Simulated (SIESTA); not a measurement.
**Cu3O2 under changes of volume**

One of the cells (12.268 Å³/atom); the others are scaled copies at fixed shape and fractional positions:

```
CELL_PARAMETERS angstrom
-2.03638 2.03638 3.69795
2.03638 -2.03638 3.69795
2.03638 2.03638 -3.69795
ATOMIC_POSITIONS crystal
Cu 0.00000 0.00000 0.00000
Cu 0.75000 0.25000 0.50000
Cu 0.25000 0.75000 0.50000
O 0.50000 0.00000 0.50000
O 0.00000 0.50000 0.50000
```

The cell comes from a database or a generator and needn't be the stable form of this composition.

```yaml
Program: SIESTA 5.4.2
Functional: PBEsol
Potentials_or_basis: PseudoDojo 0.4 standard (PBEsol files)
Basis: DZP (energy shift 0.003 Ry; two zetas on semicore shells)
Grid_cutoff: 800 Ry
Energy_shift: 0.003 Ry
k_mesh: 9 × 9 × 9
Occupations: fermi-dirac, width 0.05 eV
Spin: no spin polarisation
```

| volume (Å³/atom) | energy over the lowest point (meV/atom) | pressure (GPa) |
| --- | --- | --- |
| 11.306 | ? | ? |
| 11.546 | 0.00 | 0.5 |
| 11.787 | 1.49 | -2.3 |
| 12.268 | 16.06 | -7.3 |
| 12.508 | 29.10 | -9.4 |
| 12.749 | 44.62 | -11.1 |

Question: What does the run at 11.306 Å³/atom give?

Answer: Energy over the lowest point 3.00 meV/atom; pressure 3.9 GPa.

Worked out: A Birch-Murnaghan fit of order 3 (a polynomial in V^(-2/3)) to the other rows has its minimum at 11.59 Å³/atom with B0 = V·E''(V) = 145 GPa and B' = 4.0 at fixed shape and positions, which overstates the stiffness. It gives 3.27 meV/atom at 11.306 Å³/atom, against the run's 3.00, and -dE/dV = 3.8 GPa, against 3.9.

Energies are extrapolated to zero smearing.

Caveats: short orbitals over semicore shells can move pressures by several GPa; the basis of atomic orbitals isn't converged, which shifts pressures, moduli and gaps; an odd number of electrons without spin polarisation forces a metal; a magnetic or distorted state may lie lower; the run has no spin polarisation.

Timing: 6 timed runs behind this (PBEsol single point; inputs of 5 atoms) took 99 s to 1.9 min of wall time each (median 1.9 min), on one thread of Arm Neoverse V1. Launch command of the longest: `siesta < Cu3O2.fdf > Cu3O2.out 2>&1`. The hosts were shared with other jobs.
